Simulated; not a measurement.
# AuC (doublet): the correlation ladder at distance Au1–C2 = 1.528 Å, def2-SVP

How much of the correlation energy of AuC (doublet) does each wave-function method recover here?

Method: def2-SVP, core rule «outside noble gas», up to 5 orbitals frozen; program: unnamed code, Gaussian basis.

To be run: UHF; CCSD(T) on ROHF; CCSD(T) on UHF; CISD; CCSDT(Q) on ROHF; CCSDT(Q) on UHF; CASSCF and MRCISD+Q, 3 electrons in 3 orbitals; CASSCF and NEVPT2, 3 electrons in 3 orbitals; CASSCF and MRCISD+Q, 15 electrons in 10 orbitals; CASSCF and NEVPT2, 15 electrons in 10 orbitals.

18 further runs of the same task are left out: 15 that didn't finish, 3 set aside as unsound or not needed.

## (1) What is computed

The geometry derives from a PBE0/def2-TZVP stationary point (not a proven minimum). One bond is set to the value named and the two fragments are kept rigid. No spin-orbit coupling is included. Elements past krypton take def2 core potentials.

2 atoms, charge 0, spin multiplicity 2.

Atoms are counted from 1 here; the program's logs count them from 0.

Bond lengths: Au1–C2 1.528 Å.

In the tables R marks a restricted open-shell determinant and U an unrestricted one; 'pair' is the active space of 3 electrons in 3 orbitals; 'valence' is the active space of 15 electrons in 10 orbitals; energies count from the table's Hartree-Fock row.

## (2) UHF

in.yaml

```yaml
crystal:
  periodic: [false, false, false]
  atoms:
    - {symbol: Au, position_ang: [0.000000, 0.000000, 0.000000]}
    - {symbol: C, position_ang: [0.000000, 0.000000, 1.528000]}
basis:
  gaussian: {orbitals: def2-SVP}
magnetization: {spin_polarized: true, initial_magnetization: 1}
hamiltonian: {xc: hf}
output: {orbitals: {seedname: orbitals}}
```

Started as:

```bash
dft run in.yaml --threads 1 --pin off --events-out ev --progress --plain --max-ram 2393MiB
```

Standard output:

```text
Functional definition: HF
  name "HF"
  cite "Fock, Z. Phys. 61, 126 (1930) doi:10.1007/BF01340294"
  parent pbe
  exchange = exact_x
  correlation = 0
474 factors; integrals over basis functions are off by at most 1.1e-3 eV
mean field evaluation 1: about -4688.6406 eV, gradient 8.1e0 eV
mean field evaluation 2: about -4688.6571 eV, gradient 8.0e0 eV
mean field evaluation 4: about -4689.0843 eV, gradient 2.5e0 eV
mean field evaluation 8: about -4689.1354 eV, gradient 1.6e-1 eV
mean field evaluation 16: about -4689.1763 eV, gradient 2.6e-2 eV
mean field evaluation 32: about -4689.1359 eV, gradient 7.1e-2 eV
mean field evaluation 64: about -4688.5985 eV, gradient 3.4e0 eV
mean field evaluation 96: about -4686.8554 eV, gradient 1.4e1 eV
mean field evaluation 128: about -4689.1358 eV, gradient 2.3e-2 eV
mean field evaluation 160: about -4686.4679 eV, gradient 5.1e0 eV
mean field evaluation 192: about -4689.1360 eV, gradient 2.7e-4 eV
mean field evaluation 224: about -4688.5927 eV, gradient 6.8e0 eV
mean field -4689.17663148 eV, -172.3240627690 hartree, gradient 2.7e-5 eV, S^2 1.076643; 6 other end points of the search recorded, 0 dependent functions left out
reference -4689.17663148 eV, -172.3240627690 hartree; 13, 12 occupied and 33, 34 virtual orbitals, 474 factors
Total energy: -4689.17663148 eV, -172.3240627690 hartree
```

Run time: 4 s. Hardware: 1 thread of Intel Xeon Platinum 8259CL at 2.50GHz, shared host.

From the report: ⟨S²⟩ of the determinant 1.077 (pure doublet: 0.75).

## (3) CCSD(T) on ROHF

in.yaml

```yaml
crystal:
  periodic: [false, false, false]
  atoms:
    - {symbol: Au, position_ang: [0.000000, 0.000000, 0.000000]}
    - {symbol: C, position_ang: [0.000000, 0.000000, 1.528000]}
basis:
  gaussian: {orbitals: def2-SVP}
magnetization: {spin_polarized: false, initial_magnetization: 1}
correlation: {method: ccsd_t, electrons: outside_noble_gas}
```

The command is unchanged.

Standard output:

```text
Functional definition: HF
  name "HF"
  cite "Fock, Z. Phys. 61, 126 (1930) doi:10.1007/BF01340294"
  parent pbe
  exchange = exact_x
  correlation = 0
474 factors; integrals over basis functions are off by at most 1.1e-3 eV
mean field evaluation 1: about -4688.6495 eV, gradient 9.6e0 eV
mean field evaluation 2: about -4688.6659 eV, gradient 9.6e0 eV
mean field evaluation 4: about -4688.9958 eV, gradient 2.5e0 eV
mean field evaluation 8: about -4689.0236 eV, gradient 1.3e-3 eV
mean field evaluation 16: about -4688.9388 eV, gradient 3.5e0 eV
mean field evaluation 32: about -4688.9722 eV, gradient 3.1e0 eV
mean field evaluation 64: about -4688.6367 eV, gradient 9.0e0 eV
mean field evaluation 96: about -4689.0233 eV, gradient 1.3e-1 eV
mean field evaluation 128: about -4686.8836 eV, gradient 1.3e-1 eV
mean field evaluation 160: about -4681.7358 eV, gradient 5.2e-1 eV
mean field evaluation 192: about -4681.5354 eV, gradient 2.1e1 eV
mean field evaluation 224: about -4682.7757 eV, gradient 8.1e-1 eV
mean field evaluation 256: about -4686.8809 eV, gradient 8.5e-3 eV
mean field evaluation 288: about -4686.6520 eV, gradient 2.2e-3 eV
mean field evaluation 320: about -4683.3833 eV, gradient 7.0e0 eV
mean field evaluation 352: about -4689.0236 eV, gradient 1.8e-2 eV
mean field evaluation 384: about -4681.7318 eV, gradient 2.5e0 eV
mean field evaluation 416: about -4686.8809 eV, gradient 1.5e-3 eV
mean field evaluation 448: about -4683.1074 eV, gradient 2.2e1 eV
mean field -4689.02364821 eV, -172.3184407373 hartree, gradient 5.9e-6 eV, S^2 0.750000; 5 other end points of the search recorded, 0 dependent functions left out
mean field evaluation 480: about -4688.6406 eV, gradient 8.1e0 eV
mean field evaluation 512: about -4687.8250 eV, gradient 6.7e0 eV
determinant -4689.02364821 eV, -172.3184407373 hartree, with singles and doubles -4700.07756399 eV, -172.7246646496 hartree
determinant -4686.88088147 eV, -172.2396955122 hartree, with singles and doubles -4697.70343015 eV, -172.6374168403 hartree
determinant -4686.65202002 eV, -172.2312850089 hartree, with singles and doubles -4697.32283943 eV, -172.6234303893 hartree
5 core orbitals not correlated: weight in the atoms' cores, before any rotation towards them, 0.997 or more for the frozen orbitals, at most 0.002 for the correlated occupied ones
reference -4689.02364821 eV, -172.3184407373 hartree; 8, 7 occupied and 33, 34 virtual orbitals, 474 factors
second order -11.66287274 eV of doubles, -0.07171772 eV of singles
cycle   1  -11.05450109 eV  change   -5.9e-4 eV  update   1.0e-3
cycle   2  -11.05469967 eV  change   -2.0e-4 eV  update   5.5e-4
cycle   3  -11.05441796 eV  change    2.8e-4 eV  update   3.2e-4
cycle   4  -11.05473251 eV  change   -3.1e-4 eV  update   9.3e-5
cycle   5  -11.05479611 eV  change   -6.4e-5 eV  update   3.0e-5
cycle   6  -11.05479257 eV  change    3.5e-6 eV  update   1.3e-5
perturbative correction -0.41421619 eV, -0.0152221642 hartree
Total energy: -4700.49265697 eV, -172.7399190351 hartree
```

Wall time 8 s (1 thread of Intel Xeon Platinum 8259CL at 2.50GHz, shared host).

From the report: correlation -11.4690 eV; T1 0.029; largest double amplitude 0.08.

## (4) CCSD(T) on UHF

in.yaml: that of step 3 with these lines changed.

```diff
@@ -7,3 +7,3 @@
   gaussian: {orbitals: def2-SVP}
-magnetization: {spin_polarized: false, initial_magnetization: 1}
+magnetization: {spin_polarized: true, initial_magnetization: 1}
 correlation: {method: ccsd_t, electrons: outside_noble_gas}
```

The command is unchanged.

Standard output:

```text
Functional definition: HF
  name "HF"
  cite "Fock, Z. Phys. 61, 126 (1930) doi:10.1007/BF01340294"
  parent pbe
  exchange = exact_x
  correlation = 0
474 factors; integrals over basis functions are off by at most 1.1e-3 eV
mean field evaluation 1: about -4688.6406 eV, gradient 8.1e0 eV
mean field evaluation 2: about -4688.6571 eV, gradient 8.0e0 eV
mean field evaluation 4: about -4689.0843 eV, gradient 2.5e0 eV
mean field evaluation 8: about -4689.1354 eV, gradient 1.6e-1 eV
mean field evaluation 16: about -4689.1763 eV, gradient 2.6e-2 eV
mean field evaluation 32: about -4689.1173 eV, gradient 3.3e-1 eV
mean field evaluation 64: about -4689.1181 eV, gradient 9.7e-1 eV
mean field evaluation 96: about -4687.9147 eV, gradient 1.0e-6 eV
mean field evaluation 128: about -4689.1359 eV, gradient 3.9e-2 eV
mean field evaluation 160: about -4683.8710 eV, gradient 6.5e0 eV
mean field evaluation 192: about -4687.8746 eV, gradient 8.3e-1 eV
mean field evaluation 224: about -4689.1766 eV, gradient 2.0e-3 eV
mean field evaluation 256: about -4686.9187 eV, gradient 4.6e-1 eV
mean field evaluation 288: about -4686.2750 eV, gradient 4.6e-1 eV
mean field evaluation 320: about -4687.9147 eV, gradient 2.1e-3 eV
mean field evaluation 352: about -4686.8867 eV, gradient 6.0e0 eV
mean field evaluation 384: about -4687.1973 eV, gradient 2.5e0 eV
mean field evaluation 416: about -4685.9917 eV, gradient 5.8e0 eV
mean field evaluation 448: about -4684.4489 eV, gradient 1.4e1 eV
mean field evaluation 480: about -4687.7719 eV, gradient 2.8e0 eV
mean field evaluation 512: about -4687.9131 eV, gradient 1.9e-1 eV
mean field evaluation 544: about -4686.8782 eV, gradient 5.4e-2 eV
mean field evaluation 576: about -4686.2008 eV, gradient 1.3e-2 eV
mean field evaluation 608: about -4684.6807 eV, gradient 8.3e-1 eV
mean field evaluation 640: about -4689.1358 eV, gradient 2.7e-2 eV
mean field evaluation 672: about -4685.3208 eV, gradient 1.3e1 eV
mean field evaluation 704: about -4686.9316 eV, gradient 1.7e-3 eV
mean field evaluation 736: about -4687.2505 eV, gradient 4.6e0 eV
mean field evaluation 768: about -4686.4423 eV, gradient 2.6e0 eV
mean field evaluation 800: about -4684.8553 eV, gradient 7.2e-3 eV
mean field evaluation 832: about -4687.8956 eV, gradient 7.3e-2 eV
mean field evaluation 864: about -4684.8557 eV, gradient 2.1e-1 eV
mean field evaluation 896: about -4684.0196 eV, gradient 2.7e1 eV
mean field evaluation 928: about -4689.1360 eV, gradient 6.4e-4 eV
mean field evaluation 960: about -4689.1349 eV, gradient 1.8e-1 eV
mean field evaluation 992: about -4689.1766 eV, gradient 4.1e-2 eV
mean field evaluation 1024: about -4686.8771 eV, gradient 1.5e-1 eV
mean field evaluation 1056: about -4689.1360 eV, gradient 3.0e-3 eV
mean field evaluation 1088: about -4684.7343 eV, gradient 5.3e-3 eV
mean field evaluation 1120: about -4682.2952 eV, gradient 1.7e0 eV
mean field evaluation 1152: about -4682.3194 eV, gradient 4.1e-2 eV
mean field -4689.17663148 eV, -172.3240627690 hartree, gradient 7.5e-6 eV, S^2 1.076642; 19 other end points of the search recorded, 0 dependent functions left out
determinant -4689.17663148 eV, -172.3240627690 hartree, with singles and doubles -4700.02665146 eV, -172.7227936485 hartree
determinant -4687.91466245 eV, -172.2776862625 hartree, with singles and doubles -4698.08757657 eV, -172.6515339609 hartree
determinant -4687.87600580 eV, -172.2762656565 hartree, with singles and doubles -4698.01110103 eV, -172.6487235365 hartree
determinant -4686.93568236 eV, -172.2417094077 hartree, with singles and doubles -4697.65286192 eV, -172.6355584921 hartree
determinant -4686.93162185 eV, -172.2415601867 hartree, with singles and doubles -4697.70801646 eV, -172.6375853840 hartree
determinant -4686.87834854 eV, -172.2396024287 hartree, with singles and doubles -4697.34136424 eV, -172.6241111635 hartree
determinant -4686.20082819 eV, -172.2147040148 hartree, with singles and doubles -4696.02608235 eV, -172.5757754455 hartree
determinant -4689.13596488 eV, -172.3225682989 hartree, with singles and doubles -4700.08483183 eV, -172.7249317380 hartree
5 core orbitals not correlated: weight in the atoms' cores, before any rotation towards them, 0.997 or more for the frozen orbitals, at most 0.002 for the correlated occupied ones
reference -4689.17663148 eV, -172.3240627690 hartree; 8, 7 occupied and 33, 34 virtual orbitals, 474 factors
second order -11.22386744 eV of doubles, -0.00000000 eV of singles
cycle   1  -10.85497675 eV  change   -5.0e-3 eV  update   1.1e-2
cycle   2  -10.86551767 eV  change   -1.1e-2 eV  update   9.1e-3
cycle   3  -10.87216124 eV  change   -6.6e-3 eV  update   6.2e-3
cycle   4  -10.88065008 eV  change   -8.5e-3 eV  update   3.8e-3
cycle   5  -10.89080632 eV  change   -1.0e-2 eV  update   1.5e-3
cycle   6  -10.89264793 eV  change   -1.8e-3 eV  update   4.8e-4
cycle   7  -10.89286250 eV  change   -2.1e-4 eV  update   1.7e-4
cycle   8  -10.89274190 eV  change    1.2e-4 eV  update   6.8e-5
cycle   9  -10.89268659 eV  change    5.5e-5 eV  update   2.9e-5
cycle  10  -10.89272844 eV  change   -4.2e-5 eV  update   1.7e-5
cycle  11  -10.89273030 eV  change   -1.9e-6 eV  update   8.0e-6
perturbative correction -0.40070343 eV, -0.0147255795 hartree
Total energy: -4700.47006521 eV, -172.7390888034 hartree
```

It took 21 s on 1 thread of Intel Xeon Platinum 8259CL at 2.50GHz, shared host.

From the report: ⟨S²⟩ of the determinant 1.077 (pure doublet: 0.75); correlation -11.2934 eV; T1 0.068; largest double amplitude 0.07.

## (5) CISD

in.yaml

```yaml
crystal:
  periodic: [false, false, false]
  atoms:
    - {symbol: Au, position_ang: [0.000000, 0.000000, 0.000000]}
    - {symbol: C, position_ang: [0.000000, 0.000000, 1.528000]}
basis:
  gaussian: {orbitals: def2-SVP}
magnetization: {spin_polarized: false, initial_magnetization: 1}
correlation: {active_space: {ras: {orbitals: [7, 1, 33], electrons: 15, max_holes: 2, max_particles: 2}, fixed_orbitals: true}}
```

Same command.

Standard output:

```text
Functional definition: HF
  name "HF"
  cite "Fock, Z. Phys. 61, 126 (1930) doi:10.1007/BF01340294"
  parent pbe
  exchange = exact_x
  correlation = 0
474 factors; integrals over basis functions are off by at most 1.1e-3 eV
mean field evaluation 1: about -4688.6495 eV, gradient 9.6e0 eV
mean field evaluation 2: about -4688.6659 eV, gradient 9.6e0 eV
mean field evaluation 4: about -4688.9958 eV, gradient 2.5e0 eV
mean field evaluation 8: about -4689.0236 eV, gradient 1.3e-3 eV
mean field evaluation 16: about -4689.0246 eV, gradient 1.8e-2 eV
mean field evaluation 32: about -4681.8133 eV, gradient 3.7e1 eV
mean field evaluation 64: about -4689.0214 eV, gradient 3.9e-1 eV
mean field -4689.02364821 eV, -172.3184407373 hartree, gradient 5.9e-6 eV, S^2 0.750000; 4 other end points of the search recorded, 0 dependent functions left out
reference -4689.02364821 eV, -172.3184407373 hartree; 13, 12 occupied and 33, 34 virtual orbitals, 474 factors
state -4698.91784572 eV, -172.6820457893 hartree
Total energy: -4698.91784572 eV, -172.6820457893 hartree
```

It took 14 s on 1 thread of Intel Xeon Platinum 8259CL at 2.50GHz, shared host.

From the report: 35,678 determinants.

## (6) CCSDT(Q) on ROHF

in.yaml: that of step 5 with these lines changed.

```diff
@@ -8,2 +8,2 @@
 magnetization: {spin_polarized: false, initial_magnetization: 1}
-correlation: {active_space: {ras: {orbitals: [7, 1, 33], electrons: 15, max_holes: 2, max_particles: 2}, fixed_orbitals: true}}
+correlation: {method: ccsdt_q, electrons: outside_noble_gas}
```

Launched as before.

Standard output:

```text
Functional definition: HF
  name "HF"
  cite "Fock, Z. Phys. 61, 126 (1930) doi:10.1007/BF01340294"
  parent pbe
  exchange = exact_x
  correlation = 0
840 factors; integrals over basis functions are off by at most 1.4e-7 eV
mean field evaluation 1: about -4688.5029 eV, gradient 9.6e0 eV
mean field evaluation 2: about -4688.6684 eV, gradient 9.4e0 eV
mean field evaluation 4: about -4688.9946 eV, gradient 2.6e0 eV
mean field evaluation 8: about -4689.0237 eV, gradient 1.2e-3 eV
mean field evaluation 16: about -4682.7220 eV, gradient 4.5e0 eV
mean field evaluation 32: about -4689.0181 eV, gradient 5.2e-1 eV
mean field evaluation 64: about -4686.5394 eV, gradient 4.7e0 eV
mean field evaluation 96: about -4689.0237 eV, gradient 1.6e-6 eV
mean field evaluation 128: about -4689.0211 eV, gradient 4.3e-1 eV
mean field evaluation 160: about -4686.8039 eV, gradient 3.5e0 eV
mean field evaluation 192: about -4681.1094 eV, gradient 1.3e1 eV
mean field evaluation 224: about -4681.8391 eV, gradient 5.7e-1 eV
mean field evaluation 256: about -4682.7746 eV, gradient 7.9e-1 eV
mean field evaluation 288: about -4682.7201 eV, gradient 4.7e0 eV
mean field evaluation 320: about -4686.8636 eV, gradient 5.1e-1 eV
mean field evaluation 352: about -4686.6514 eV, gradient 1.1e-1 eV
mean field evaluation 384: about -4684.5214 eV, gradient 2.3e-1 eV
mean field evaluation 416: about -4683.4668 eV, gradient 6.0e-2 eV
mean field evaluation 448: about -4689.0237 eV, gradient 1.3e-3 eV
mean field evaluation 480: about -4681.7593 eV, gradient 6.6e-1 eV
mean field evaluation 512: about -4686.8809 eV, gradient 1.6e-2 eV
mean field evaluation 544: about -4682.7801 eV, gradient 6.1e-2 eV
mean field evaluation 576: about -4684.5226 eV, gradient 1.4e-2 eV
mean field -4689.02369299 eV, -172.3184423829 hartree, gradient 1.6e-6 eV, S^2 0.750000; 5 other end points of the search recorded, 0 dependent functions left out
mean field evaluation 608: about -4689.1767 eV, gradient 3.2e-4 eV
mean field evaluation 640: about -4689.1256 eV, gradient 5.6e-1 eV
mean field evaluation 672: about -4687.8640 eV, gradient 1.7e-2 eV
determinant -4689.02369299 eV, -172.3184423829 hartree, with singles and doubles -4700.07762683 eV, -172.7246669589 hartree
determinant -4686.88092666 eV, -172.2396971728 hartree, with singles and doubles -4697.70349388 eV, -172.6374191823 hartree
determinant -4686.65206263 eV, -172.2312865747 hartree, with singles and doubles -4697.32289952 eV, -172.6234325974 hartree
5 core orbitals not correlated: weight in the atoms' cores, before any rotation towards them, 0.997 or more for the frozen orbitals, at most 0.002 for the correlated occupied ones
reference -4689.02369299 eV, -172.3184423829 hartree; 8, 7 occupied and 33, 34 virtual orbitals, 840 factors
second order -11.66290266 eV of doubles, -0.07171779 eV of singles
cycle   1  -10.42249396 eV  change     1.3e0 eV  update   1.5e-1
cycle   2  -11.14981093 eV  change   -7.3e-1 eV  update   8.7e-2
cycle   3  -11.44902279 eV  change   -3.0e-1 eV  update   3.2e-2
cycle   4  -11.47656097 eV  change   -2.8e-2 eV  update   1.5e-2
cycle   5  -11.44999392 eV  change    2.7e-2 eV  update   6.8e-3
cycle   6  -11.45350353 eV  change   -3.5e-3 eV  update   3.3e-3
cycle   7  -11.45618836 eV  change   -2.7e-3 eV  update   1.5e-3
cycle   8  -11.45742408 eV  change   -1.2e-3 eV  update   8.5e-4
cycle   9  -11.45671749 eV  change    7.1e-4 eV  update   4.5e-4
cycle  10  -11.45695854 eV  change   -2.4e-4 eV  update   2.3e-4
cycle  11  -11.45680338 eV  change    1.6e-4 eV  update   1.3e-4
cycle  12  -11.45676115 eV  change    4.2e-5 eV  update   7.3e-5
cycle  13  -11.45686884 eV  change   -1.1e-4 eV  update   4.3e-5
cycle  14  -11.45685256 eV  change    1.6e-5 eV  update   2.4e-5
cycle  15  -11.45686085 eV  change   -8.3e-6 eV  update   1.2e-5
cycle  16  -11.45686650 eV  change   -5.7e-6 eV  update   6.7e-6
cycle  17  -11.45686590 eV  change    6.0e-7 eV  update   3.2e-6
cycle  18  -11.45686660 eV  change   -7.0e-7 eV  update   1.4e-6
cycle  19  -11.45686829 eV  change   -1.7e-6 eV  update   7.3e-7
perturbative correction -0.03509678 eV, -0.0012897829 hartree
Total energy: -4700.51565806 eV, -172.7407643097 hartree
```

Wall time 1.7 min (1 thread of Intel Xeon Platinum 8259CL at 2.50GHz, shared host); peak memory 0.92 GiB.

From the report: correlation -11.4920 eV; T1 0.028; largest double amplitude 0.09.

(Part 1 of 2 ends here.)
